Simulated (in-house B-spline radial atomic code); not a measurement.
# Np⁸²⁺: excited configurations

Wanted: excitation energies of Np⁸²⁺ as differences of total energies (ΔSCF).

The numbers are computed with in-house B-spline radial atomic code version 1 (Dirac-Hartree-Fock, average of configuration, Fermi nucleus, basis-set limit), except any that are marked as measured or tabulated.

## (1) The system

* element: neptunium (Z = 93)
* charge: +82
* electrons: 11
* configuration: [Ne] 3s1
* Hamiltonian: Dirac-Coulomb
* nucleus: Fermi, rms radius 5.744 fm

Outer shells as boxes (Hund's rule):

[Ne] 3s1
```
[Ne] core
3s [↑ ]
```

The boxes draw the filling by Hund's rule, which heavy ions in jj coupling don't follow; these runs average over all states of the configuration.

Settings of the run:

```ini
Z = 93
electrons = 11.0
configuration = [Ne] 3s1
hamiltonian = dirac
method = hf
spin_polarised = False
nucleus = fermi
rms_radius = 5.743554869145866
mass_number = 237
atomic_mass = 237.04817164
speed_of_light = 137.035999084
```

The reference is known from an earlier run: -19095.093989 hartree in all. Up to eight levels, counted from the top:

| orbital | occupation | energy (eV) | <r> (bohr) |
| --- | --- | --- | --- |
| 1s1/2 | 2 | -128026.2 | 0.01343 |
| 2s1/2 | 2 | -30574.9 | 0.05484 |
| 2p1/2 | 2 | -29861.8 | 0.04434 |
| 2p3/2 | 4 | -25693.0 | 0.05426 |
| 3s1/2 | 1 | -12527.7 | 0.1340 |

## (2) [Ne] 3p1

Changes to the settings of step 1:

```diff
@@ -2,3 +2,3 @@
 electrons = 11.0
-configuration = [Ne] 3s1
+configuration = [Ne] 3p1
 hamiltonian = dirac
```

From the run's result record (rounded, not every field):

```text
{
  "status": "converged",
  "iterations": 7,
  "energy [hartree]": {"total": -19058.3200717, "kinetic": 24803.6058963, "nuclear": -44869.4001469, "coulomb": 1194.12742706, "exact_exchange": -186.653248205},
  "breit [hartree]": {"gaunt": 31.51658, "retardation": -2.681728, "frequency_dependence": -0.8713881},
  "qed [hartree]": {"self_energy": 33.53319, "uehling": -8.617392, "wichmann_kroll": 0.4646166},
  "total_with_corrections [hartree]": -19004.9450275,
  "orbitals [hartree, bohr; first row names the columns]": [
    ["name", "occ", "eps", "<r>"],
    ["1s1/2", 2.0, -4704.6739, 0.013427],
    ["2s1/2", 2.0, -1123.2407, 0.054859],
    ["2p1/2", 2.0, -1097.371, 0.044344],
    ["2p3/2", 4.0, -944.16548, 0.05426],
    ["3p1/2", 0.33333, -451.77437, 0.12453],
    ["3p3/2", 0.66667, -409.53198, 0.13914]
  ],
  "sum_r [bohr^k]": {"-1": 482.6172, "1": 0.5765705, "2": 0.04806099},
  "energy_minus_base [hartree]": 36.7739168,
  "energy_minus_base_with_corrections [hartree]": 36.434533
}
```

Run time: 0.32 s. Hardware: 1 thread, shared host.

energy_minus_base is the energy less that of the reference run.

## (3) Run with [Ne] 4p1

Changes to the settings of step 2:

```diff
@@ -2,3 +2,3 @@
 electrons = 11.0
-configuration = [Ne] 3p1
+configuration = [Ne] 4p1
 hamiltonian = dirac
```

Main fields:

```text
{
  "status": "converged",
  "iterations": 7,
  "energy [hartree]": {"total": -18868.0812824, "kinetic": 24576.9380627, "nuclear": -44414.5996466, "coulomb": 1154.95982878, "exact_exchange": -185.379527334},
  "breit [hartree]": {"gaunt": 31.06796, "retardation": -2.608265, "frequency_dependence": -0.8506082},
  "qed [hartree]": {"self_energy": 33.47759, "uehling": -8.613028, "wichmann_kroll": 0.464291},
  "total_with_corrections [hartree]": -18815.1121817,
  "orbitals [hartree, bohr; first row names the columns]": [
    ["name", "occ", "eps", "<r>"],
    ["1s1/2", 2.0, -4709.2809, 0.013426],
    ["2s1/2", 2.0, -1126.8083, 0.054829],
    ["2p1/2", 2.0, -1101.0941, 0.044318],
    ["2p3/2", 4.0, -947.69164, 0.054221],
    ["4p1/2", 0.33333, -244.8851, 0.24081],
    ["4p3/2", 0.66667, -227.60927, 0.26032]
  ],
  "sum_r [bohr^k]": {"-1": 477.7268, "1": 0.6958443, "2": 0.1005599},
  "energy_minus_base [hartree]": 227.012706,
  "energy_minus_base_with_corrections [hartree]": 226.267379
}
```

Run time: 0.34 s. Hardware: 1 thread, shared host.

## (4) [He] 2s1 2p6 3s1 5g1

Changes to the settings of step 3:

```diff
@@ -2,3 +2,3 @@
 electrons = 11.0
-configuration = [Ne] 4p1
+configuration = [He] 2s1 2p6 3s1 5g1
 hamiltonian = dirac
```

Main fields:

```text
{
  "status": "converged",
  "iterations": 15,
  "energy [hartree]": {"total": -18110.5777952, "kinetic": 23456.1611119, "nuclear": -42445.7164302, "coulomb": 1036.71340209, "exact_exchange": -157.735878925},
  "breit [hartree]": {"gaunt": 29.08996, "retardation": -2.453457, "frequency_dependence": -0.8616167},
  "qed [hartree]": {"self_energy": 31.80066, "uehling": -8.19116, "wichmann_kroll": 0.4425101},
  "total_with_corrections [hartree]": -18060.7213764,
  "orbitals [hartree, bohr; first row names the columns]": [
    ["name", "occ", "eps", "<r>"],
    ["1s1/2", 2.0, -4723.6356, 0.013426],
    ["2s1/2", 1.0, -1068.8466, 0.051473],
    ["2p1/2", 2.0, -1110.3705, 0.044142],
    ["2p3/2", 4.0, -955.58016, 0.05401],
    ["3s1/2", 1.0, -533.85866, 0.13621],
    ["5g7/2", 0.44444, -138.84898, 0.32679],
    ["5g9/2", 0.55556, -138.33277, 0.32887]
  ],
  "sum_r [bohr^k]": {"-1": 456.5482, "1": 0.8468002, "2": 0.1610023},
  "energy_minus_base [hartree]": 984.516193,
  "energy_minus_base_with_corrections [hartree]": 980.658184
}
```

Wall time 1 s (1 thread, shared host).

## (5) Configuration [Ne] 6p1

Changes to the settings of step 4:

```diff
@@ -2,3 +2,3 @@
 electrons = 11.0
-configuration = [He] 2s1 2p6 3s1 5g1
+configuration = [Ne] 6p1
 hamiltonian = dirac
```

Main fields:

```text
{
  "status": "converged",
  "iterations": 7,
  "energy [hartree]": {"total": -18736.008472, "kinetic": 24424.0365227, "nuclear": -44101.1098113, "coulomb": 1125.9584081, "exact_exchange": -184.893591609},
  "breit [hartree]": {"gaunt": 30.85491, "retardation": -2.570884, "frequency_dependence": -0.8408489},
  "qed [hartree]": {"self_energy": 33.44993, "uehling": -8.610653, "wichmann_kroll": 0.4641164},
  "total_with_corrections [hartree]": -18683.2308545,
  "orbitals [hartree, bohr; first row names the columns]": [
    ["name", "occ", "eps", "<r>"],
    ["1s1/2", 2.0, -4712.5072, 0.013425],
    ["2s1/2", 2.0, -1129.5522, 0.054816],
    ["2p1/2", 2.0, -1103.919, 0.044307],
    ["2p3/2", 4.0, -950.42312, 0.054206],
    ["6p1/2", 0.33333, -104.584, 0.58169],
    ["6p3/2", 0.66667, -99.649367, 0.61126]
  ],
  "sum_r [bohr^k]": {"-1": 474.3559, "1": 1.043326, "2": 0.4337614},
  "energy_minus_base [hartree]": 359.085516,
  "energy_minus_base_with_corrections [hartree]": 358.148706
}
```

Wall time 0.36 s (1 thread, shared host).

## (6) Configuration [He] 2s2 2p5 3s1 4d1

Changes to the settings of step 5:

```diff
@@ -2,3 +2,3 @@
 electrons = 11.0
-configuration = [Ne] 6p1
+configuration = [He] 2s2 2p5 3s1 4d1
 hamiltonian = dirac
```

Main fields:

```text
{
  "status": "converged",
  "iterations": 7,
  "energy [hartree]": {"total": -18322.4838722, "kinetic": 23981.9172441, "nuclear": -43191.1555424, "coulomb": 1049.36495221, "exact_exchange": -162.610526122},
  "breit [hartree]": {"gaunt": 28.63148, "retardation": -2.318568, "frequency_dependence": -0.6894542},
  "qed [hartree]": {"self_energy": 33.82278, "uehling": -8.749164, "wichmann_kroll": 0.4705627},
  "total_with_corrections [hartree]": -18271.2843982,
  "orbitals [hartree, bohr; first row names the columns]": [
    ["name", "occ", "eps", "<r>"],
    ["1s1/2", 2.0, -4723.023, 0.013419],
    ["2s1/2", 2.0, -1133.6794, 0.05466],
    ["2p1/2", 1.6667, -1110.037, 0.044143],
    ["2p3/2", 3.3333, -955.5626, 0.053983],
    ["3s1/2", 1.0, -464.5629, 0.13319],
    ["4d3/2", 0.4, -224.8793, 0.2392],
    ["4d5/2", 0.6, -220.89934, 0.24459]
  ],
  "sum_r [bohr^k]": {"-1": 464.5744, "1": 0.7652978, "2": 0.1115062},
  "energy_minus_base [hartree]": 772.610116,
  "energy_minus_base_with_corrections [hartree]": 770.095162
}
```

Wall time 0.54 s (1 thread, shared host).

## (7) The excitation energies

| net move | configuration | energy above the reference (eV) | with Breit, QED, recoil (eV) | largest <r> (bohr) |
| --- | --- | --- | --- | --- |
| 3s → 3p | [Ne] 3p1 | 1000.67 | 991.43 | 0.139 |
| 3s → 4p | [Ne] 4p1 | 6177.33 | 6157.05 | 0.260 |
| 3s → 6p | [Ne] 6p1 | 9771.21 | 9745.72 | 0.611 |
| 2p → 4d | [He] 2s2 2p5 3s1 4d1 | 21023.8 | 20955.4 | 0.245 |
| 2s → 5g | [He] 2s1 2p6 3s1 5g1 | 26790.1 | 26685.1 | 0.329 |

Quantum defects of the promoted electron, δ = n − ζ/√(−2ε) with ζ = 83 and ε its orbital energy in hartree:

| promotion | δ |
| --- | --- |
| 3s → 4p | 0.158 |
| 3s → 6p | 0.169 |
| 2p → 4d | 0.065 |
| 2s → 5g | 0.014 |

What this shows: At the bottom stands 3s → 3p (1000.67 eV), at the top 2s → 5g (26790.1 eV). 2 of them lie more than 2 % above the ionisation threshold that Koopmans' theorem gives (12527.7 eV), where such states can decay by emitting an electron. Of those tabulated, the defect is largest for 6p (0.17) and least for 5g (0.01). Two partly filled shells share a symmetry and can mix in the average, which may lower the energy, for: 2s → 5g. These are averages over configurations, without correlation, not spectroscopic levels.
